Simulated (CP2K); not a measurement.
# In3Cu: equation of state with PBE

In3Cu:

```
In Cu
1.0
     4.48277    0.00000    0.00000
     0.00000    4.48277    0.00000
     0.00000    0.00000    4.48277
In Cu
3 1
Direct
  0.50000 0.50000 0.00000
  0.50000 0.00000 0.50000
  0.00000 0.50000 0.50000
  0.00000 0.00000 0.00000
```

The cell comes from a database or a generator and needn't be the stable form of this composition.

```json
{"Program": "CP2K 2026.2", "Task": "equation of state", "Functional": "PBE", "Potentials or basis": "POTENTIAL_UZH In GTH-PBE-q13, Cu GTH-PBE-q11; TZVP-MOLOPT-PBE-GTH basis", "Density cutoff": "6123 eV", "k mesh": "6 × 6 × 6", "Occupations": "fermi-dirac, width 0.05 eV", "Spin": "no spin polarisation", "SCF solver": "diagonalisation with k points", "Quickstep method": "GPW", "EPS_DEFAULT": "1.0E-10", "EPS_SCF": "1.0E-6", "MAX_SCF": "100", "SCF_GUESS": "ATOMIC", "k points reduced by the point group": "yes", "Mesh centred on Gamma": "yes", "CHOLESKY": "OFF", "EPS_EIGVAL": "1.0E-7", "MIXING METHOD": "BROYDEN_MIXING", "MIXING ALPHA": "0.4", "NBUFFER": "8", "NGRIDS": "4", "Basis sets": "In TZVP-MOLOPT-PBE-GTH-q13, Cu TZVP-MOLOPT-PBE-GTH-q11", "Potentials": "In GTH-PBE-q13 of POTENTIAL_UZH, Cu GTH-PBE-q11 of POTENTIAL_UZH", "ADDED_MOS": "[17]", "REL_CUTOFF (Ry)": "60 Ry", "MIXING BETA (1/bohr)": "1.5 1/bohr", "CUTOFF of the grids": "450 Ry"}
```

| Item | Value |
| --- | --- |
| Equilibrium volume | 22.93 Å³/atom |
| Bulk modulus | 47 GPa |
| Pressure derivative of the bulk modulus | 5.0 (rough: it moves with the points fitted) |

Energy against volume, from the lowest point:
```
volume (Å³/atom)  energy (meV/atom)
          21.169              23.27
          21.620              12.39
          22.070               5.12
          22.521               1.11
          22.971               0.00
          23.421               1.45
          23.872               5.14
```

All runs of the series together: 8.5 min on 3 threads of Arm Neoverse V2 (shared host).

Caveat: the basis of atomic orbitals isn't converged, which shifts pressures, moduli and gaps.
